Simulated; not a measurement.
# GaH3+ (doublet): the correlation ladder at angle H3–Ga1–H4 = 143.7°, aug-cc-pVDZ

Aim: climb from Hartree-Fock through coupled cluster and multireference methods for GaH3+ (doublet) at one geometry and basis, and see what each rung misses.

Program: an electronic-structure code, Gaussian basis. Level of theory: aug-cc-pVDZ, core rule «outside noble gas», up to 14 orbitals frozen. These are calculated values, not measurements.

To be run: UHF; CCSD(T) on ROHF; CCSD(T) on UHF; BCCD(T) on ROHF; CISD; CCSDT(Q) on ROHF; CCSDT(Q) on UHF; CASSCF and MRCISD+Q, 3 electrons in 3 orbitals; CASSCF and NEVPT2, 3 electrons in 3 orbitals; CASSCF and MRCISD+Q, 5 electrons in 7 orbitals; CASSCF and NEVPT2, 5 electrons in 7 orbitals; Full CI.

21 further runs of the same task are left out: 7 for a known fault of the program, 10 that didn't finish, 4 set aside as unsound or not needed.

## (1) The geometry

The geometry derives from a PBE0/def2-TZVP stationary point (not a proven minimum). One angle is set to the value named; bond lengths are kept. No spin-orbit coupling is included. The filled d shell of Ga may be among the frozen orbitals whatever the setting's name suggests; the logs give the count.

4 atoms, charge 1, spin multiplicity 2.

Atoms are counted from 1 here; the program's logs count them from 0.

Bond lengths: Ga1–H3 1.532 Å, Ga1–H4 1.532 Å. Angles: H3–Ga1–H4 143.7°.

In the tables R marks a restricted open-shell determinant and U an unrestricted one; 'pair' is the active space of 3 electrons in 3 orbitals; 'valence' is the active space of 5 electrons in 7 orbitals; energies count from the table's Hartree-Fock row.

## (2) UHF

File in.yaml:

```yaml
crystal:
  periodic: [false, false, false]
  atoms:
    - {symbol: Ga, position_ang: [0.000000, 0.015492, 0.000000]}
    - {symbol: H, position_ang: [0.000000, -2.057099, 0.000000]}
    - {symbol: H, position_ang: [0.000000, 0.492732, -1.455816]}
    - {symbol: H, position_ang: [0.000000, 0.492732, 1.455816]}
basis:
  gaussian: {orbitals: aug-cc-pVDZ}
total_charge: 1
magnetization: {spin_polarized: true, initial_magnetization: 1}
hamiltonian: {xc: hf}
output: {orbitals: {seedname: orbitals}}
```

The run is started by

```sh
> dft run in.yaml --threads 1 --pin off --events-out ev --progress --plain --max-ram 2393MiB
```

Output:

```text
Functional definition: HF
  name "HF"
  cite "Fock, Z. Phys. 61, 126 (1930) doi:10.1007/BF01340294"
  parent pbe
  exchange = exact_x
  correlation = 0
659 factors; integrals over basis functions are off by at most 5.6e-4 eV
mean field evaluation 1: about -52369.4582 eV, gradient 7.6e0 eV
mean field evaluation 2: about -52369.4588 eV, gradient 7.6e0 eV
mean field evaluation 4: about -52370.4620 eV, gradient 7.8e-1 eV
mean field evaluation 8: about -52370.4771 eV, gradient 3.0e-3 eV
mean field -52370.47711136 eV, -1924.5795358582 hartree, gradient 2.1e-5 eV, S^2 0.753521; 0 other end points of the search recorded, 0 dependent functions left out
reference -52370.47711136 eV, -1924.5795358582 hartree; 17, 16 occupied and 46, 47 virtual orbitals, 659 factors
Total energy: -52370.47711136 eV, -1924.5795358582 hartree
```

Wall time 2.8 s (1 thread of Intel Xeon at 2.50GHz, shared host).

From the report: ⟨S²⟩ of the determinant 0.754 (pure doublet: 0.75).

## (3) CCSD(T) on ROHF

in.yaml: that of step 2 with these lines changed.

```diff
@@ -10,4 +10,4 @@
 total_charge: 1
-magnetization: {spin_polarized: true, initial_magnetization: 1}
-hamiltonian: {xc: hf}
-output: {orbitals: {seedname: orbitals}}
+magnetization: {spin_polarized: false, initial_magnetization: 1}
+correlation: {method: ccsd_t, electrons: outside_noble_gas}
+output: {forces: true}
```

Same command.

Output:

```text
Functional definition: HF
  name "HF"
  cite "Fock, Z. Phys. 61, 126 (1930) doi:10.1007/BF01340294"
  parent pbe
  exchange = exact_x
  correlation = 0
659 factors; integrals over basis functions are off by at most 5.6e-4 eV
mean field evaluation 1: about -52369.3919 eV, gradient 8.9e0 eV
mean field evaluation 2: about -52369.3924 eV, gradient 8.9e0 eV
mean field evaluation 4: about -52370.4551 eV, gradient 8.9e-1 eV
mean field evaluation 8: about -52370.4605 eV, gradient 1.7e-4 eV
mean field evaluation 16: about -52370.4605 eV, gradient 7.6e-7 eV
mean field -52370.46052116 eV, -1924.5789261794 hartree, gradient 7.6e-7 eV, S^2 0.750000; 0 other end points of the search recorded, 0 dependent functions left out
mean field evaluation 32: about -52370.4771 eV, gradient 3.0e-3 eV
14 core orbitals not correlated: weight in the atoms' cores, before any rotation towards them, 0.998 or more for the frozen orbitals, at most 0.001 for the correlated occupied ones
reference -52370.46052116 eV, -1924.5789261794 hartree; 3, 2 occupied and 46, 47 virtual orbitals, 659 factors
second order -1.45588483 eV of doubles, -0.00793590 eV of singles
cycle   1  -1.80063717 eV  change   -3.4e-1 eV  update   4.9e-2
cycle   2  -1.95631016 eV  change   -1.6e-1 eV  update   2.1e-2
cycle   3  -1.96537400 eV  change   -9.1e-3 eV  update   7.8e-3
cycle   4  -1.96732288 eV  change   -1.9e-3 eV  update   3.2e-3
cycle   5  -1.96786400 eV  change   -5.4e-4 eV  update   1.4e-3
cycle   6  -1.96799961 eV  change   -1.4e-4 eV  update   5.5e-4
cycle   7  -1.96821190 eV  change   -2.1e-4 eV  update   2.1e-4
cycle   8  -1.96820347 eV  change    8.4e-6 eV  update   6.5e-5
cycle   9  -1.96818444 eV  change    1.9e-5 eV  update   2.2e-5
cycle  10  -1.96819281 eV  change   -8.4e-6 eV  update   7.2e-6
cycle  11  -1.96819488 eV  change   -2.1e-6 eV  update   3.2e-6
perturbative correction -0.02477235 eV, -0.0009103671 hartree
the calculation of the forces begins
Total energy: -52372.45348839 eV, -1924.6521663742 hartree
Atom 0 at     0.000000     0.015492     0.000000 Å, force    -0.000000     0.844922     0.000000 eV/Å
Atom 1 at     0.000000    -2.057099     0.000000 Å, force    -0.000000    -0.044309    -0.000000 eV/Å
Atom 2 at     0.000000     0.492732    -1.455816 Å, force     0.000000    -0.400306    -0.580292 eV/Å
Atom 3 at     0.000000     0.492732     1.455816 Å, force    -0.000000    -0.400306     0.580292 eV/Å
Dipole moment:    -0.000000    -0.377770    -0.000000 e Å
```

Wall time 12 s (1 thread of Intel Xeon at 2.50GHz, shared host).

From the report: correlation -1.9930 eV; T1 0.021; largest double amplitude 0.04.

## (4) CCSD(T) on UHF

in.yaml: that of step 3 with these lines changed.

```diff
@@ -10,3 +10,3 @@
 total_charge: 1
-magnetization: {spin_polarized: false, initial_magnetization: 1}
+magnetization: {spin_polarized: true, initial_magnetization: 1}
 correlation: {method: ccsd_t, electrons: outside_noble_gas}
```

Same command.

Output:

```text
Functional definition: HF
  name "HF"
  cite "Fock, Z. Phys. 61, 126 (1930) doi:10.1007/BF01340294"
  parent pbe
  exchange = exact_x
  correlation = 0
659 factors; integrals over basis functions are off by at most 5.6e-4 eV
mean field evaluation 1: about -52369.4582 eV, gradient 7.6e0 eV
mean field evaluation 2: about -52369.4588 eV, gradient 7.6e0 eV
mean field evaluation 4: about -52370.4620 eV, gradient 7.8e-1 eV
mean field evaluation 8: about -52370.4771 eV, gradient 3.0e-3 eV
mean field evaluation 16: about -52370.4771 eV, gradient 2.5e-6 eV
mean field evaluation 32: about -52367.1298 eV, gradient 3.1e0 eV
mean field -52370.47711136 eV, -1924.5795358582 hartree, gradient 2.5e-6 eV, S^2 0.753521; 1 other end points of the search recorded, 0 dependent functions left out
determinant -52370.47711136 eV, -1924.5795358582 hartree, with singles and doubles -52372.45195035 eV, -1924.6521098523 hartree
determinant -52367.40253225 eV, -1924.4665471597 hartree, with singles and doubles -52369.72902390 eV, -1924.5520441512 hartree
14 core orbitals not correlated: weight in the atoms' cores, before any rotation towards them, 0.998 or more for the frozen orbitals, at most 0.001 for the correlated occupied ones
reference -52370.47711136 eV, -1924.5795358582 hartree; 3, 2 occupied and 46, 47 virtual orbitals, 659 factors
second order -1.45345635 eV of doubles, -0.00000000 eV of singles
cycle   1  -1.94456026 eV  change   -9.9e-2 eV  update   1.5e-2
cycle   2  -1.94785809 eV  change   -3.3e-3 eV  update   4.7e-3
cycle   3  -1.95106214 eV  change   -3.2e-3 eV  update   1.8e-3
cycle   4  -1.95206698 eV  change   -1.0e-3 eV  update   7.1e-4
cycle   5  -1.95237644 eV  change   -3.1e-4 eV  update   3.6e-4
cycle   6  -1.95246073 eV  change   -8.4e-5 eV  update   1.3e-4
cycle   7  -1.95248669 eV  change   -2.6e-5 eV  update   5.0e-5
cycle   8  -1.95249012 eV  change   -3.4e-6 eV  update   2.0e-5
cycle   9  -1.95248825 eV  change    1.9e-6 eV  update   7.1e-6
cycle  10  -1.95248896 eV  change   -7.1e-7 eV  update   2.1e-6
cycle  11  -1.95248938 eV  change   -4.2e-7 eV  update   7.6e-7
perturbative correction -0.02455707 eV, -0.0009024556 hartree
the calculation of the forces begins
Total energy: -52372.45415781 eV, -1924.6521909752 hartree
Atom 0 at     0.000000     0.015492     0.000000 Å, force     0.000000     0.841674    -0.000000 eV/Å
Atom 1 at     0.000000    -2.057099     0.000000 Å, force    -0.000000    -0.041356    -0.000000 eV/Å
Atom 2 at     0.000000     0.492732    -1.455816 Å, force    -0.000000    -0.400159    -0.580561 eV/Å
Atom 3 at     0.000000     0.492732     1.455816 Å, force    -0.000000    -0.400159     0.580561 eV/Å
Dipole moment:     0.000000    -0.377712    -0.000000 e Å
```

Wall time 16 s (1 thread of Intel Xeon at 2.50GHz, shared host).

From the report: ⟨S²⟩ of the determinant 0.754 (pure doublet: 0.75); correlation -1.9770 eV; T1 0.015; largest double amplitude 0.04.

## (5) BCCD(T) on ROHF

in.yaml: that of step 4 with these lines changed.

```diff
@@ -10,4 +10,3 @@
 total_charge: 1
-magnetization: {spin_polarized: true, initial_magnetization: 1}
-correlation: {method: ccsd_t, electrons: outside_noble_gas}
-output: {forces: true}
+magnetization: {spin_polarized: false, initial_magnetization: 1}
+correlation: {method: bccd_t, electrons: outside_noble_gas}
```

Same command.

Output:

```text
Functional definition: HF
  name "HF"
  cite "Fock, Z. Phys. 61, 126 (1930) doi:10.1007/BF01340294"
  parent pbe
  exchange = exact_x
  correlation = 0
659 factors; integrals over basis functions are off by at most 5.6e-4 eV
mean field evaluation 1: about -52369.3919 eV, gradient 8.9e0 eV
mean field evaluation 2: about -52369.3924 eV, gradient 8.9e0 eV
mean field evaluation 4: about -52370.4551 eV, gradient 8.9e-1 eV
mean field evaluation 8: about -52370.4605 eV, gradient 1.7e-4 eV
mean field evaluation 16: about -52370.4605 eV, gradient 7.6e-7 eV
mean field -52370.46052116 eV, -1924.5789261794 hartree, gradient 7.6e-7 eV, S^2 0.750000; 0 other end points of the search recorded, 0 dependent functions left out
mean field evaluation 32: about -52370.4771 eV, gradient 3.0e-3 eV
14 core orbitals not correlated: weight in the atoms' cores, before any rotation towards them, 0.998 or more for the frozen orbitals, at most 0.001 for the correlated occupied ones
reference -52370.46052116 eV, -1924.5789261794 hartree; 3, 2 occupied and 46, 47 virtual orbitals, 659 factors
second order -1.45588483 eV of doubles, -0.00793590 eV of singles
cycle   1  -1.80724341 eV  change   -3.4e-1 eV  update   4.9e-2
cycle   2  -1.96135244 eV  change   -1.5e-1 eV  update   2.1e-2
cycle   3  -1.96724658 eV  change   -5.9e-3 eV  update   8.1e-3
cycle   4  -1.96797249 eV  change   -7.3e-4 eV  update   3.3e-3
cycle   5  -1.96785811 eV  change    1.1e-4 eV  update   1.5e-3
cycle   6  -1.96784734 eV  change    1.1e-5 eV  update   5.5e-4
cycle   7  -1.96808953 eV  change   -2.4e-4 eV  update   2.1e-4
cycle   8  -1.96807130 eV  change    1.8e-5 eV  update   6.8e-5
cycle   9  -1.96805113 eV  change    2.0e-5 eV  update   2.4e-5
cycle  10  -1.96806468 eV  change   -1.4e-5 eV  update   8.1e-6
cycle  11  -1.96806775 eV  change   -3.1e-6 eV  update   3.3e-6
perturbative correction -0.02530825 eV, -0.0009300611 hartree
Total energy: -52372.45389716 eV, -1924.6521813963 hartree
```

Run time: 7.5 s. Hardware: 1 thread of Intel Xeon at 2.50GHz, shared host.

From the report: correlation -1.9934 eV; largest double amplitude 0.04.

## (6) CISD

in.yaml: that of step 5 with these lines changed.

```diff
@@ -11,2 +11,2 @@
 magnetization: {spin_polarized: false, initial_magnetization: 1}
-correlation: {method: bccd_t, electrons: outside_noble_gas}
+correlation: {active_space: {ras: {orbitals: [2, 1, 46], electrons: 5, max_holes: 2, max_particles: 2}, fixed_orbitals: true}}
```

Launched as before.

Output:

```text
Functional definition: HF
  name "HF"
  cite "Fock, Z. Phys. 61, 126 (1930) doi:10.1007/BF01340294"
  parent pbe
  exchange = exact_x
  correlation = 0
659 factors; integrals over basis functions are off by at most 5.6e-4 eV
mean field evaluation 1: about -52369.3919 eV, gradient 8.9e0 eV
mean field evaluation 2: about -52369.3924 eV, gradient 8.9e0 eV
mean field evaluation 4: about -52370.4551 eV, gradient 8.9e-1 eV
mean field evaluation 8: about -52370.4605 eV, gradient 1.7e-4 eV
mean field -52370.46052116 eV, -1924.5789261794 hartree, gradient 7.6e-7 eV, S^2 0.750000; 0 other end points of the search recorded, 0 dependent functions left out
reference -52370.46052116 eV, -1924.5789261794 hartree; 17, 16 occupied and 46, 47 virtual orbitals, 659 factors
state -52372.39001440 eV, -1924.6498337484 hartree
Total energy: -52372.39001440 eV, -1924.6498337484 hartree
```

It took 4 s on 1 thread of Intel Xeon at 2.50GHz, shared host.

From the report: 6,976 determinants.

## (7) CCSDT(Q) on ROHF

in.yaml: that of step 6 with these lines changed.

```diff
@@ -11,2 +11,2 @@
 magnetization: {spin_polarized: false, initial_magnetization: 1}
-correlation: {active_space: {ras: {orbitals: [2, 1, 46], electrons: 5, max_holes: 2, max_particles: 2}, fixed_orbitals: true}}
+correlation: {method: ccsdt_q, electrons: outside_noble_gas}
```

Same command.

Output:

```text
Functional definition: HF
  name "HF"
  cite "Fock, Z. Phys. 61, 126 (1930) doi:10.1007/BF01340294"
  parent pbe
  exchange = exact_x
  correlation = 0
1116 factors; integrals over basis functions are off by at most 2.3e-7 eV
mean field evaluation 1: about -52369.3921 eV, gradient 8.9e0 eV
mean field evaluation 2: about -52369.3926 eV, gradient 8.9e0 eV
mean field evaluation 4: about -52370.4552 eV, gradient 8.9e-1 eV
mean field evaluation 8: about -52370.4606 eV, gradient 1.7e-4 eV
mean field evaluation 16: about -52370.4606 eV, gradient 7.6e-7 eV
mean field -52370.46061417 eV, -1924.5789295974 hartree, gradient 7.6e-7 eV, S^2 0.750000; 0 other end points of the search recorded, 0 dependent functions left out
mean field evaluation 32: about -52370.4772 eV, gradient 3.0e-3 eV
14 core orbitals not correlated: weight in the atoms' cores, before any rotation towards them, 0.998 or more for the frozen orbitals, at most 0.001 for the correlated occupied ones
reference -52370.46061417 eV, -1924.5789295974 hartree; 3, 2 occupied and 46, 47 virtual orbitals, 1116 factors
second order -1.45589588 eV of doubles, -0.00793590 eV of singles
cycle   1  -1.80064250 eV  change   -3.4e-1 eV  update   5.0e-2
cycle   2  -1.98159033 eV  change   -1.8e-1 eV  update   2.3e-2
cycle   3  -1.99663168 eV  change   -1.5e-2 eV  update   9.2e-3
cycle   4  -2.00231439 eV  change   -5.7e-3 eV  update   4.5e-3
cycle   5  -2.00258007 eV  change   -2.7e-4 eV  update   1.9e-3
cycle   6  -2.00269926 eV  change   -1.2e-4 eV  update   8.5e-4
cycle   7  -2.00308173 eV  change   -3.8e-4 eV  update   3.7e-4
cycle   8  -2.00314881 eV  change   -6.7e-5 eV  update   1.4e-4
cycle   9  -2.00310442 eV  change    4.4e-5 eV  update   4.4e-5
cycle  10  -2.00311043 eV  change   -6.0e-6 eV  update   1.8e-5
cycle  11  -2.00311292 eV  change   -2.5e-6 eV  update   8.4e-6
cycle  12  -2.00311325 eV  change   -3.3e-7 eV  update   3.6e-6
cycle  13  -2.00311153 eV  change    1.7e-6 eV  update   1.6e-6
cycle  14  -2.00311027 eV  change    1.3e-6 eV  update   6.1e-7
cycle  15  -2.00311010 eV  change    1.7e-7 eV  update   2.4e-7
perturbative correction -0.00050829 eV, -0.0000186794 hartree
Total energy: -52372.46423256 eV, -1924.6525612151 hartree
```

Run time: 41 s. Hardware: 1 thread of Intel Xeon at 2.50GHz, shared host; peak memory 0.35 GiB.

From the report: correlation -2.0036 eV; T1 0.022; largest double amplitude 0.04.

## (8) CCSDT(Q) on UHF

in.yaml: that of step 7 with these lines changed.

```diff
@@ -10,3 +10,3 @@
 total_charge: 1
-magnetization: {spin_polarized: false, initial_magnetization: 1}
+magnetization: {spin_polarized: true, initial_magnetization: 1}
 correlation: {method: ccsdt_q, electrons: outside_noble_gas}
```

Launched as before.

Output:

```text
Functional definition: HF
  name "HF"
  cite "Fock, Z. Phys. 61, 126 (1930) doi:10.1007/BF01340294"
  parent pbe
  exchange = exact_x
  correlation = 0
1116 factors; integrals over basis functions are off by at most 2.3e-7 eV
mean field evaluation 1: about -52369.4584 eV, gradient 7.6e0 eV
mean field evaluation 2: about -52369.4589 eV, gradient 7.6e0 eV
mean field evaluation 4: about -52370.4621 eV, gradient 7.8e-1 eV
mean field evaluation 8: about -52370.4772 eV, gradient 3.0e-3 eV
mean field evaluation 16: about -52370.4772 eV, gradient 2.3e-6 eV
mean field evaluation 32: about -52367.1299 eV, gradient 3.1e0 eV
mean field -52370.47720436 eV, -1924.5795392759 hartree, gradient 2.3e-6 eV, S^2 0.753521; 1 other end points of the search recorded, 0 dependent functions left out
determinant -52370.47720436 eV, -1924.5795392759 hartree, with singles and doubles -52372.45205462 eV, -1924.6521136843 hartree
determinant -52367.40262774 eV, -1924.4665506690 hartree, with singles and doubles -52369.72912796 eV, -1924.5520479752 hartree
14 core orbitals not correlated: weight in the atoms' cores, before any rotation towards them, 0.998 or more for the frozen orbitals, at most 0.001 for the correlated occupied ones
reference -52370.47720436 eV, -1924.5795392759 hartree; 3, 2 occupied and 46, 47 virtual orbitals, 1116 factors
second order -1.45346740 eV of doubles, -0.00000000 eV of singles
cycle   1  -1.78872569 eV  change   -3.4e-1 eV  update   4.9e-2
cycle   2  -1.96688485 eV  change   -1.8e-1 eV  update   2.2e-2
cycle   3  -1.98072242 eV  change   -1.4e-2 eV  update   8.4e-3
cycle   4  -1.98610579 eV  change   -5.4e-3 eV  update   4.2e-3
cycle   5  -1.98656444 eV  change   -4.6e-4 eV  update   1.9e-3
cycle   6  -1.98674615 eV  change   -1.8e-4 eV  update   8.4e-4
cycle   7  -1.98710442 eV  change   -3.6e-4 eV  update   3.5e-4
cycle   8  -1.98714953 eV  change   -4.5e-5 eV  update   1.3e-4
cycle   9  -1.98710579 eV  change    4.4e-5 eV  update   4.4e-5
cycle  10  -1.98711230 eV  change   -6.5e-6 eV  update   1.8e-5
cycle  11  -1.98711518 eV  change   -2.9e-6 eV  update   8.0e-6
cycle  12  -1.98711560 eV  change   -4.1e-7 eV  update   3.3e-6
cycle  13  -1.98711401 eV  change    1.6e-6 eV  update   1.5e-6
cycle  14  -1.98711287 eV  change    1.1e-6 eV  update   6.1e-7
cycle  15  -1.98711273 eV  change    1.5e-7 eV  update   2.4e-7
perturbative correction -0.00051253 eV, -0.0000188351 hartree
Total energy: -52372.46482962 eV, -1924.6525831567 hartree
```

It took 39 s on 1 thread of Intel Xeon at 2.50GHz, shared host; peak memory 0.34 GiB.

From the report: ⟨S²⟩ of the determinant 0.754 (pure doublet: 0.75); correlation -1.9876 eV; T1 0.016; largest double amplitude 0.04.

## (9) CASSCF and MRCISD+Q, 3 electrons in 3 orbitals

in.yaml: that of step 8 with these lines changed.

```diff
@@ -10,3 +10,3 @@
 total_charge: 1
-magnetization: {spin_polarized: true, initial_magnetization: 1}
-correlation: {method: ccsdt_q, electrons: outside_noble_gas}
+magnetization: {spin_polarized: false, initial_magnetization: 1}
+correlation: {method: fic_mrcisd_q, electrons: outside_noble_gas, active_space: {window: {electrons: 3, orbitals: 3}}}
```

Launched as before.

Output:

```text
Functional definition: HF
  name "HF"
  cite "Fock, Z. Phys. 61, 126 (1930) doi:10.1007/BF01340294"
  parent pbe
  exchange = exact_x
  correlation = 0
659 factors; integrals over basis functions are off by at most 5.6e-4 eV
mean field evaluation 1: about -52369.3919 eV, gradient 8.9e0 eV
mean field evaluation 2: about -52369.3924 eV, gradient 8.9e0 eV
mean field evaluation 4: about -52370.4551 eV, gradient 8.9e-1 eV
mean field evaluation 8: about -52370.4605 eV, gradient 1.7e-4 eV
mean field -52370.46052116 eV, -1924.5789261794 hartree, gradient 7.6e-7 eV, S^2 0.750000; 0 other end points of the search recorded, 0 dependent functions left out
reference -52370.46052116 eV, -1924.5789261794 hartree; 17, 16 occupied and 46, 47 virtual orbitals, 659 factors
state -52370.90162029 eV, -1924.5951362736 hartree
contracted CI cycle   1: correlation 0.00000000 eV, 0.0000000000 hartree, residual 8.77e0 eV
contracted CI cycle   2: correlation -1.43708655 eV, -0.0528119567 hartree, residual 1.80e0 eV
contracted CI cycle   3: correlation -1.50548951 eV, -0.0553257190 hartree, residual 6.47e-1 eV
contracted CI cycle   4: correlation -1.51586297 eV, -0.0557069368 hartree, residual 2.74e-1 eV
contracted CI cycle   5: correlation -1.51816497 eV, -0.0557915336 hartree, residual 1.17e-1 eV
contracted CI cycle   6: correlation -1.51857069 eV, -0.0558064437 hartree, residual 5.21e-2 eV
contracted CI cycle   7: correlation -1.51863604 eV, -0.0558088453 hartree, residual 2.00e-2 eV
contracted CI cycle   8: correlation -1.51864505 eV, -0.0558091763 hartree, residual 7.63e-3 eV
contracted CI cycle   9: correlation -1.51864635 eV, -0.0558092238 hartree, residual 2.97e-3 eV
contracted CI cycle  10: correlation -1.51864655 eV, -0.0558092315 hartree, residual 1.22e-3 eV
contracted CI cycle  11: correlation -1.51864659 eV, -0.0558092327 hartree, residual 4.21e-4 eV
state -52370.90162029 eV, -1924.5951362736 hartree; corrected -52372.48498737 eV, -1924.6533239406 hartree
Total energy: -52372.48498737 eV, -1924.6533239406 hartree
```

Wall time 12 s (1 thread of Intel Xeon at 2.50GHz, shared host).

From the report: 9 determinants; active occupations 1.97, 1.00, 0.03.

(Part 1 of 2 ends here.)
